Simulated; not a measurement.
# LaGd3Br4O4 (Amm2): melt, quench and glass, part 4 of 4

Aim: pack the atoms of LaGd3Br4O4 (Amm2) at random at 1.08 times the crystal's volume, melt them at 3794 K, quench, and relax to a glass.

DFT PBE, scalar-relativistic, plane waves, PAW. Earlier steps stand in the parts before.

## Step 17: The glass on a finer mesh

input.yaml reads:

```yaml
crystal:
  lattice:
    - [7.2016559589, 0.0, 0.0]
    - [0.0, 7.2016559589, 0.0]
    - [0.0, 0.0, 7.2016559589]
  atoms:
    - { symbol: Br, position: [0.5700601892, -0.009992091, 0.7947198576] }
    - { symbol: Br, position: [0.1950546177, 0.2832144503, 0.1738360316] }
    - { symbol: Br, position: [0.6054387077, 0.4706446699, 0.6233650013] }
    - { symbol: Br, position: [0.8376620136, 0.7089329932, 0.1221053487] }
    - { symbol: Gd, position: [0.8216149863, 0.8016243722, 0.4990723008], spin: 7.48 }
    - { symbol: Gd, position: [0.2836033874, 0.7658213114, 0.599101584], spin: 7.38 }
    - { symbol: Gd, position: [0.984001757, 0.2673128739, 0.510960457], spin: 7.38 }
    - { symbol: La, position: [0.5451345991, 1.0587729555, 0.195741614] }
    - { symbol: O, position: [0.7842567837, 0.1018079711, 0.373138478] }
    - { symbol: O, position: [0.0511756621, 0.5838120598, 0.5462402081] }
    - { symbol: O, position: [0.4764335783, 0.845758386, 0.3886366247] }
    - { symbol: O, position: [0.073346164, -0.0145458068, 0.598297975] }
basis:
  ecutwfc: 420
kpoints:
  mp_grid: { grid: [2, 2, 2] }
hamiltonian:
  xc: pbe
scf:
  occupations: { method: gaussian, width: 0.05 }
  lower_state_search: "off"
  n_extra_bands: 84
output:
  forces: true
  stress: true
  eigenvalues: true
  populations: true
  hubbard: { sites: [{ species: Gd, l: f }] }
  dos: { projected: true, de: 0.05 }
  bader: true
  write_density: true
  write_potential: true
  elf: true
  volumetric_format: npy
magnetization:
  spin_polarized: true
checkpoint:
  read: start.run
  write: ck
  compress: false
  write_wavefunctions: false
  write_every: 100000
```

The run starts from a saved state of the same cell, the folder start.run.

Command:

```
dft run input.yaml --threads 8 --pin off --max-ram 14336MiB --backend cpu --events-out ev --progress --plain --runs-dir out
```

Output:

```text
Warning: checkpoint.read: spin seed differs: saved 7f167c3b5b2c…, current 3418c96372f1…; the loaded state replaces the seed-built initial guess (but the starting_ns of a DFT+U solve that opens without the state's occupation matrices), so the run may converge into the producing seed's basin, or, where the symmetry group that follows from this deck's starting moments and starting_ns does not hold the saved magnetisation, lose that magnetisation at its first build. Where atoms have moved since the state was saved, this difference can also decide whether moments are moved with them. A self-consistent run of this deck without the state starts from its starting moments and, under a DFT+U term, its starting_ns
Warning: RAYON_NUM_THREADS=8 ignored (pool sized by the plan → 8); use --threads N
Gd: projections on atomic orbitals take those of the free atom [Kr 4d10] 4f7 5s2 5p6 5d1 6s2, of charge +0.00 (hamiltonian.pseudopotentials.projection_atoms); the dataset's partial waves leave at most 2.5e-4 of an orbital's norm unspanned inside its sphere
La: projections on atomic orbitals take those of the free atom [Kr 4d10] 4f0 5s2 5p6 5d1 6s2, of charge +0.00 (hamiltonian.pseudopotentials.projection_atoms); the dataset's partial waves leave at most 1.9e-5 of an orbital's norm unspanned inside its sphere
scf.n_extra_bands = 84 over 59 filled bands (N_el = 117.0): the run solves 143 bands
Engine: dft, aarch64-unknown-linux-gnu
Pseudopotentials: kind: paw
Pseudopotential: Br, paw, valence charge 7, recommended cutoff 420 eV (normal), Br.paw
Pseudopotential: Gd, paw, valence charge 18, recommended cutoff 420 eV (normal), Gd.paw
Pseudopotential: La, paw, valence charge 11, recommended cutoff 420 eV (normal), La.paw
Pseudopotential: O, paw, valence charge 6, recommended cutoff 420 eV (normal), O.paw
Functional definition: PBE
  parameter kappa = 0.804
  parameter beta = 0.06672455060314922
  exchange = pbe_x(kappa = kappa, mu = beta*pi^2/3)
  correlation = pbe_c(beta = beta)
Crystal: 12 atoms, lattice volume = 373.506 Å³
Basis set: ecut = 420 eV, 7153 PW (Γ), exchange–correlation on 100×100×100 points (8 copies of the dense FFT grid, shifted against one another)
Bands: 143, of which v1, the nominal top of the filled ones, is band 59 counted from 1 (58 counted from 0)
Symmetry: 1 space group operations
Space group: P1 (ITA 1), of the structure as read, at distance tolerance 7.2e-5 Å
Magnetic group: BNS 1.1 (UNI 1), of the structure as read, at distance tolerance 7.2e-5 Å
k-points: 8
Non-local potential: Br, projectors of the file, l = 0: 2, l = 1: 2, l = 2: 2
Non-local potential: Gd, projectors of the file, l = 0: 3, l = 1: 2, l = 2: 2, l = 3: 3
Non-local potential: La, projectors of the file, l = 0: 3, l = 1: 2, l = 2: 2, l = 3: 3
Non-local potential: O, projectors of the file, l = 0: 2, l = 1: 2, l = 2: 1
PAW form: soft (Blöchl's): semilocal exchange-correlation on the pseudo side does not see the compensation charge
PAW one-centre angular grid: Br, 110 points (default); XC on 64 Gauss nodes
PAW one-centre angular grid: Gd, 590 points (default); XC on 64 Gauss nodes
PAW one-centre angular grid: La, 590 points (default); XC on 64 Gauss nodes
PAW one-centre angular grid: O, 110 points (default); XC on 64 Gauss nodes
Initial density: read from a saved state, or passed on in memory by an earlier SCF of this step, an earlier step, the calling program or the single point that the run made first
Starting moments: Σ|m| = 22.24 μB on 3 of 12 sites; this step starts from the density that it was given
Initial wavefunctions: pseudopotential atomic-orbital guess
Functional: x = pbe(κ = 0.804, μ = 0.2195149727645171), c = pbe(β = 0.06672455060314922)
iter 1 solved again at ethr=1.15e-5 eV; its pass at ethr=3.10e-3 eV (dr2=1.35e-2 eV) is discarded
SCF iter   1: F=—  HF=-47670.840995 eV  |F-HF|=—  |Δ(HF+E_count)|=         —  Δρ=1.05e-3 (↑1.05e-3 ↓9.31e-4)  dr2=1.34e-2  dr2_m=1.75e-4  M=21.000 μB ∫|m|=21.074 μB  β_m=0.30  ethr=1.15e-5  ⟨swp⟩=6.9  Hψ=16579  notcnv=0
preconditioner: auto → Resta (q_TF=auto, 2.248 Å⁻¹)  ε∞=2.5  [insulator: Δε(μ)=2.501 eV  Ē_g=16.495 eV  σ=0.050 eV  W_gap=1.00  n_scr=80 (ndim 8)  ℏωp=20.1 eV  f_vac=0.250  D(μ)=0.00/eV (n_scr^D=0)  ε∞_Penn≈2.5]
spin=Collinear: Resta preconditioning applied to the charge; magnetization (m = ρ↑ − ρ↓) channel mixes plain (no charge-response kernel on spin).
SCF iter   2: F=—  HF=-47670.839084 eV  |F-HF|=—  |Δ(HF+E_count)|=   1.91e-3  Δρ=7.02e-4 (↑7.02e-4 ↓6.15e-4)  dr2=5.38e-3  dr2_m=9.55e-5  M=21.000 μB ∫|m|=21.073 μB  β_m=0.53  ethr=1.15e-5  ⟨swp⟩=1.0  Hψ=2310  notcnv=0
SCF iter   3: F=—  HF=-47670.838633 eV  |F-HF|=—  |Δ(HF+E_count)|=   4.51e-4  Δρ=3.04e-4 (↑3.04e-4 ↓2.86e-4)  dr2=1.25e-3  dr2_m=1.39e-5  M=21.000 μB ∫|m|=21.072 μB  β_m=0.49  ethr=4.60e-6  ⟨swp⟩=2.6  Hψ=3039  notcnv=0
SCF iter   4: F=—  HF=-47670.838567 eV  |F-HF|=—  |Δ(HF+E_count)|=   6.61e-5  Δρ=8.67e-5 (↑8.67e-5 ↓8.52e-5)  dr2=1.21e-4  dr2_m=2.17e-6  M=21.000 μB ∫|m|=21.072 μB  β_m=0.63  ethr=1.07e-6  ⟨swp⟩=2.5  Hψ=3046  notcnv=0
SCF iter   5: F=—  HF=-47670.838648 eV  |F-HF|=—  |Δ(HF+E_count)|=   8.07e-5  Δρ=3.56e-5 (↑3.23e-5 ↓3.56e-5)  dr2=1.93e-5  dr2_m=1.29e-7  M=21.000 μB ∫|m|=21.072 μB  β_m=0.60  ethr=1.03e-7  ⟨swp⟩=2.0  Hψ=2827  notcnv=0
SCF iter   6: F=—  HF=-47670.837917 eV  |F-HF|=—  |Δ(HF+E_count)|=   7.31e-4  Δρ=1.96e-5 (↑1.75e-5 ↓1.96e-5)  dr2=5.54e-6  dr2_m=5.05e-8  M=21.000 μB ∫|m|=21.072 μB  β_m=0.61  ethr=1.65e-8  ⟨swp⟩=2.1  Hψ=3126  notcnv=0
SCF iter   7: F=—  HF=-47670.837920 eV  |F-HF|=—  |Δ(HF+E_count)|=   3.08e-6  Δρ=8.71e-6 (↑8.71e-6 ↓7.71e-6)  dr2=1.01e-6  dr2_m=5.32e-9  M=21.000 μB ∫|m|=21.072 μB  β_m=0.56  ethr=4.73e-9  ⟨swp⟩=2.0  Hψ=2830  notcnv=0
SCF iter   8: F=—  HF=-47670.837921 eV  |F-HF|=—  |Δ(HF+E_count)|=   5.22e-7  Δρ=2.40e-6 (↑2.22e-6 ↓2.40e-6)  dr2=1.01e-7  dr2_m=1.25e-9  M=21.000 μB ∫|m|=21.072 μB  β_m=0.63  ethr=8.62e-10  ⟨swp⟩=2.0  Hψ=2812  notcnv=0
SCF iter   9: F=-47670.837921 eV  HF=-47670.837921 eV  |F-HF|=2.54e-8  |Δ(HF+E_count)|=   1.89e-7  Δρ=1.05e-6 (↑1.02e-6 ↓1.05e-6)  dr2=1.96e-8  dr2_m=2.20e-10  M=21.000 μB ∫|m|=21.072 μB  ethr=8.55e-11  ⟨swp⟩=13.4  Hψ=13516  notcnv=0
SCF 1 converged in 9 iterations: F = -47670.837921 eV  dr2 = 1.96e-8
SCF converged after 9 iterations
Magnetization: 21.0000 μB (69.0000 up, 48.0000 down)
Absolute magnetization: 21.0723 μB (∫|ρ↑−ρ↓|, with the PAW one-centre terms)
Spin contamination: 0.0243 ħ² per cell (⟨S²⟩ above its minimum at these occupations)
Per-site moments (μB) at R_I (Å): [(-0.0008450542548964412, 1.2109619504723734), (-0.004325700750922462, 1.182499976144241), (-0.0013502265896954844, 1.2310548767335654), (-0.002325738983340613, 1.1541907852808209), (6.7998317928129905, 0.9504566649207651), (6.708634377787448, 0.8805904296414759), (6.7025287323069564, 0.8726167290705572), (0.0026379089128455747, 0.8777527642720536), (0.0081294983597408, 0.8726167290705572), (0.013196704889550713, 0.8909293030060722), (0.0027096580164147153, 0.8777527642720536), (-0.0004074925066014153, 0.9032408130066126)]
Free energy (F): -47670.837921 eV
Harris-Foulkes:  -47670.837921 eV  (|F-HF|=2.54e-8)
Internal energy: -47670.837921 eV  (E = F + TS)
E sigma→0 (E₀):  -47670.837921 eV
Fermi energy:    4.528513 eV
--- Per-component energies (eV) ---
  E_band       = -709.622433
  E_kinetic    = 2634.977608
  E_local      = -15594.213543  (includes V_loc(G=0)·N_el)
  E_nonlocal   = 1438.937745
  E_hartree    = 6538.299840
  E_xc         = -2195.477158
  E_vxc        = -1700.696437  (∫ρ·V_xc dr)
  E_paw        = -34384.612722  (= ΣΔE_a)
  E_vpaw       = -565.239340  (= ΣTr[D̂ρ^β])
  E_aug_tail   = 0.009719  (compensation charges beyond the density's cutoff)
  E_ewald      = -6108.759408
  E_smearing   = -0.000000  (= −TS)
  E_closure    = -0.000000  (closes the sum)
  Σ components = -47670.837921   (vs F -47670.837921, Δ=0.00e0)
--- Forces (eV/Å), atoms counted from 1 ---
  atom   1  Br     0.01616743    -0.01469846    -0.21963398
  atom   2  Br    -0.02369072     0.09234689    -0.04001494
  atom   3  Br    -0.04906350    -0.06818895     0.11101775
  atom   4  Br     0.03393555    -0.01510264    -0.07099911
  atom   5  Gd     0.15078956     0.04010917     0.17756475
  atom   6  Gd     0.07335626     0.08460039     0.05796513
  atom   7  Gd     0.16346538     0.16084241    -0.00884221
  atom   8  La    -0.05913812    -0.00643994     0.04602450
  atom   9  O      0.09498938     0.03829449     0.12398917
  atom  10  O     -0.22128569    -0.11888021    -0.01108352
  atom  11  O     -0.01608658    -0.12438561    -0.05757253
  atom  12  O     -0.16335516    -0.06847414    -0.10829437
  max |Σ_I F_I| component: 1.21e-4 eV/Å
--- Stress (GPa, compression-positive) ---
       -0.529258       0.332250       0.450727
        0.332250      -1.975706      -0.035928
        0.450727      -0.035928       2.019663
  P = ⅓ Tr σ = -0.1618 GPa (-1.618 kbar)
--- Band table (eV; the first three rows and the last of 16) ---
  k-point 0 ↑: bands = ["-39.8743", "-39.7104", "-39.4793", "-27.1138", "-17.8867", "-17.7191", "-17.5615", "-17.4335", "-17.2805", "-17.2351", "-17.0652", "-17.0297", "-16.8745", "-13.4848", "-13.3200", "-11.8796", "-11.5692", "-11.1868", "-10.3720", "-9.8666", "-9.8187", "-9.5866", "-9.3051", "-9.1199", "-0.0013", "0.2269", "0.3445", "0.4720", "0.5274", "0.5377", "0.5672", "0.6238", "0.6388", "0.6483", "0.6663", "0.7176", "0.7278", "0.7516", "0.7817", "0.7909", "0.8131", "0.8670", "0.9370", "0.9627", "0.9764", "1.0188", "1.0535", "1.0945", "1.1270", "1.1931", "1.3532", "1.4364", "1.5294", "1.5874", "1.7110", "1.7506", "1.8700", "2.0043", "2.0891", "2.2793", "2.4096", "2.4803", "2.5925", "2.6492", "2.6995", "2.8102", "2.8550", "3.0884", "3.1580", "6.6522", "7.6837", "7.6960", "7.7144", "7.7448", "7.7890", "7.8129", "7.8517", "7.9602", "8.1614", "8.1924", "8.3169", "8.4083", "8.4693", "8.7198", "8.7512", "8.9326", "9.0379", "9.1966", "9.6934", "9.8072", "9.8155", "10.2193", "10.4041", "10.4344", "10.5523", "10.7581", "11.0090", "11.3552", "11.5374", "11.6524", "12.0028", "12.1415", "12.4932", "12.7299", "12.9731", "13.1513", "13.2859", "13.5535", "13.9844", "14.1443", "14.3092", "14.4342", "14.7304", "14.8317", "15.0478", "15.1218", "15.5217", "15.8071", "15.8393", "15.8806", "16.1524", "16.3252", "16.5164", "16.9106", "17.0318", "17.4259", "17.5314", "17.6675", "17.9225", "18.0332", "18.2579", "18.2781", "18.6196", "18.8655", "19.0015", "19.1320", "19.3017", "19.7589", "19.8647", "20.0122", "20.2185", "20.2577", "20.3585"]
[... 3 lines left out ...]
--- Löwdin populations: 12 sites ---
  site symbol       q [e]    m [muB]
     0     Br      7.2008     0.0020
     1     Br      7.2730    -0.0048
     2     Br      7.3115     0.0022
     3     Br      7.3256    -0.0015
     4     Gd     17.0964     6.9761
     5     Gd     17.0310     6.9586
     6     Gd     16.9744     6.9607
     7     La     10.1768     0.0069
     8      O      6.5245     0.0214
     9      O      6.6534     0.0349
    10      O      6.5385     0.0129
    11      O      6.6316     0.0170
  spilling = 0.002243 (of n_electrons = 117.000000)
--- Bader charges: 12 sites ---
  site symbol  charge [e]  shift [e]    m [muB]
     0     Br     -0.7207     0.0000     0.0089
     1     Br     -0.7122     0.0000     0.0012
     2     Br     -0.7450     0.0000     0.0112
     3     Br     -0.7058     0.0000     0.0043
     4     Gd      2.0000     0.0007     6.9632
     5     Gd      2.0034     0.0000     6.9530
     6     Gd      2.0404     0.0003     6.9558
     7     La      1.9846     0.0014     0.0062
     8      O     -1.2581     0.0004     0.0213
     9      O     -1.3263     0.0005     0.0378
    10      O     -1.2575     0.0010     0.0153
    11      O     -1.3029     0.0005     0.0218
  estimated error of the sums over rays = 3.9e-4 e
--- Occupation matrices: 3 shells (Löwdin-built; ε = 2.00e-2, provisional) ---
  Gd4 f_4F: site group C1 (1)
  Gd4 f_4F up     Tr n = 6.9958  λ = 0.999 0.999 0.999 0.999 1.000 1.000 1.000  [7× z3 0.14 A(1.00)]
  Gd4 f_4F dn     Tr n = 0.1283  λ = 0.008 0.011 0.015 0.015 0.020 0.029 0.031  [7× z3 0.14 A(1.00)]
  Gd5 f_4F: site group C1 (1)
  Gd5 f_4F up     Tr n = 6.9932  λ = 0.998 0.999 0.999 0.999 1.000 1.000 1.000  [7× z3 0.14 A(1.00)]
  Gd5 f_4F dn     Tr n = 0.1520  λ = 0.003 0.007 0.014 0.019 0.030 0.037 0.041  [7× z3 0.14 A(1.00)]
  Gd6 f_4F: site group C1 (1)
  Gd6 f_4F up     Tr n = 6.9950  λ = 0.998 0.999 0.999 0.999 1.000 1.000 1.000  [7× z3 0.14 A(1.00)]
  Gd6 f_4F dn     Tr n = 0.1479  λ = 0.003 0.007 0.015 0.023 0.024 0.031 0.045  [7× z3 0.14 A(1.00)]
  Tr n, λ and their labels are of the run-group-symmetrised matrices; stabiliser: 1 of 2 elements of G0×{1,Θ} (closed), max defect 8.3e-16 at τ = 4.2e-3
```

It took 22 s on 8 threads of Arm Neoverse V2, shared host; peak memory 2 GiB.

Result: volume 31.125 Å³/atom, pressure -0.16 GPa, mesh gap 2.54 eV, spin moments in the atoms' spheres Gd 6.80, 6.71, 6.70 μB.

Counts of states by energy window, in eV from the valence-band top:

| from | to | up | down | Gd 4f | Br 4p | O 2p | Gd 5d | La 4f |
| --- | --- | --- | --- | --- | --- | --- | --- | --- |
| -7 | -6 | 0.00 | 0.00 | 0.00 | 0.00 | 0.00 | 0.00 | 0.00 |
| -6 | -5 | 0.00 | 0.00 | 0.00 | 0.00 | 0.00 | 0.00 | 0.00 |
| -5 | -4 | 0.00 | 0.00 | 0.00 | 0.00 | 0.00 | 0.00 | 0.00 |
| -4 | -3 | 1.98 | 0.26 | 0.63 | 0.40 | 0.82 | 0.18 | 0.01 |
| -3 | -2 | 24.01 | 6.03 | 18.39 | 4.56 | 4.58 | 1.33 | 0.06 |
| -2 | -1 | 10.04 | 10.43 | 1.63 | 8.56 | 7.28 | 1.72 | 0.11 |
| -1 | 0 | 8.96 | 7.28 | 0.72 | 8.08 | 6.25 | 0.53 | 0.11 |
| 0 | 1 | 0.00 | 0.00 | 0.00 | 0.00 | 0.00 | 0.00 | 0.00 |
| 1 | 2 | 0.00 | 0.00 | 0.00 | 0.00 | 0.00 | 0.00 | 0.00 |
| 2 | 3 | 0.00 | 16.00 | 15.58 | 0.05 | 0.11 | 0.11 | 0.02 |
| 3 | 4 | 0.35 | 5.10 | 4.72 | 0.03 | 0.11 | 0.17 | 0.10 |
| 4 | 5 | 11.08 | 8.68 | 0.07 | 0.33 | 0.29 | 3.57 | 11.86 |
| 5 | 6 | 6.87 | 7.02 | 0.07 | 0.53 | 0.75 | 6.52 | 1.07 |

Density in a lattice plane of the grid's cell (edges 7.20 and 7.20 Å, at 0.267 of the third edge), which holds Br and Gd.

Values in e/Å³, 12 rows by 12 columns:
```
 0.01  0.02  0.03  0.02  0.01  0.01  0.01  0.01  0.01  0.00  0.00  0.00
 0.00  0.00  0.00  0.00  0.00  0.01  0.02  0.03  0.02  0.01  0.00  0.00
 0.02  0.01  0.01  0.00  0.00  0.01  0.04  0.06  0.05  0.03  0.01  0.01
 0.40  0.13  0.02  0.01  0.01  0.02  0.06  0.10  0.09  0.05  0.05  0.24
 6.19  1.37  0.08  0.01  0.01  0.02  0.06  0.10  0.09  0.07  0.26  3.11
12.77  2.87  0.14  0.02  0.01  0.01  0.03  0.05  0.06  0.08  0.45  6.79
 3.48  0.82  0.12  0.06  0.03  0.01  0.02  0.03  0.06  0.13  0.26  1.71
 0.21  0.28  0.42  0.32  0.12  0.04  0.03  0.03  0.05  0.12  0.13  0.13
 0.13  0.68  1.13  1.10  0.42  0.10  0.07  0.06  0.04  0.05  0.04  0.04
 0.14  0.94  0.43  0.84  0.64  0.13  0.08  0.08  0.03  0.01  0.01  0.02
 0.08  0.51  1.13  1.00  0.33  0.07  0.04  0.04  0.02  0.01  0.00  0.01
 0.02  0.10  0.22  0.19  0.07  0.02  0.01  0.01  0.01  0.00  0.00  0.01
```
Columns run along the first of these edges and rows up along the second, over one cell in 12 and 12 even steps from the bottom left corner. Atoms in the plane (fractional): Br at (0.20, 0.17), Gd at (0.98, 0.51).

ELF in the same plane.

Ten even steps from ' ' (0.00) to '@' (0.89):
```
..--++******++--..                              
    ..::::::..                                  
                                                
                                                
                                                
....                    ....::::::::..      ....
##++--..              ..::--======--..    ::++##
@@@@##==..            ::--==++++==::..  ::**@@@@
**@@@@**..            ::--====--::..    --%%@@##
--%%@@**..            ..::::::..        --%%@@==
%%@@%%==    ....                  ........**@@@@
%%##==....--++==::              ..::--::..::**%%
::..::==##%%%%##**--            ..--++==::....::
..==##@@@@@@@@@@%%++..            ::====--..    
==%%@@@@****%%@@@@**::  ......    ..::::::    ..
##@@@@++    --@@@@##::  ..::::..      ..      ::
##@@@@**    --@@@@##::  ..::--::              --
##@@@@@@##++%%@@@@**::    ..::..              --
**%%@@@@@@@@@@@@##++..                        --
==**%%%%%%%%%%##++::                          ..
```
Columns run along the first of these edges and rows up along the second, over one cell in 24 and 20 even steps from the bottom left corner. Atoms in the plane (fractional): Br at (0.20, 0.17), Gd at (0.98, 0.51).

Both are smooth fields of the valence electrons: close to the nuclei they are not physical.

Spin density (up less down) in a lattice plane of the grid's cell (edges 7.20 and 7.20 Å, at 0.267 of the third edge), which holds Br and Gd.

Ten even steps from ' ' (-0.01 e/Å³) to '@' (13.14 e/Å³):
```
                                                
                                                
                                                
                                                
                                                
                                                
                                                
..                                            ..
##--                                        ::**
@@==                                        --%%
==..                                        ..--
                                                
                                                
                                                
                                                
                                                
                                                
                                                
                                                
                                                
```
Columns run along the first of these edges and rows up along the second, over one cell in 24 and 20 even steps from the bottom left corner. Atoms in the plane (fractional): Br at (0.20, 0.17), Gd at (0.98, 0.51).

The highest ELF values outside the cores: 0.90 in the shell around Br, 0.9 Å from Br; 0.84 beside O, off the lines to its neighbours, 0.7 Å from O; 0.84 in the shell around O, 0.7 Å from O.

## Step 18: Results

What follows sums up all 4 parts.

```
                                quantity                                     value
                          liquid: length                         240 steps of 2 fs
liquid: temperature, first and last step                           3478 and 4106 K
        liquid: temperature, second half          mean 3813 K, from 2168 to 6691 K
   liquid: potential energy, second half  +348 meV/atom from this run's first step
                          quench: length                         240 steps of 2 fs
quench: temperature, first and last step                            3478 and 547 K
        quench: temperature, second half           mean 1292 K, from 484 to 2858 K
   quench: potential energy, second half  -230 meV/atom from this run's first step
                      glass over crystal                             +291 meV/atom
            volume of glass over crystal                                     1.304
      gap on the mesh, glass and crystal                          2.54 eV, 2.93 eV
```

In words: Liquid: Against a set 3794 K the second half averages 3813 K with a spread of 896 K (in equilibrium 12 atoms would scatter by about 894 K, over a far longer run). Over the second half La atoms stand 1.0 Å (root mean square) from where they began, and the farthest move is 1.5 Å. No element travels much more than 1 Å, so the liquid hasn't yet diffused. Quench: The set-point goes from 3794 to 300 K in 480 fs, and the last tenth of the run averages 643 K. Such a rate, of order 10^16 K/s, is far beyond any furnace or quench, and the atoms lag the set-point. Over the second half O atoms stand 0.8 Å (root mean square) from where they began, and the farthest move is 1.6 Å. The glass lies 291 meV/atom above the crystal at +30.4 % in volume. It was relaxed at the zone centre and read on a 2×2×2 mesh, where it is no exact minimum (largest force component 0.22 eV/Å), and it is one small sample. The runs last under a picosecond at the zone centre alone, so the structures keep a memory of the random packing. No Hubbard term acts on the 4f shell of Gd, so its valence, moment and levels hold for this functional alone. The electronic state reached may lie above the lowest one, which would shift these energies. Spin–orbit coupling is left out.
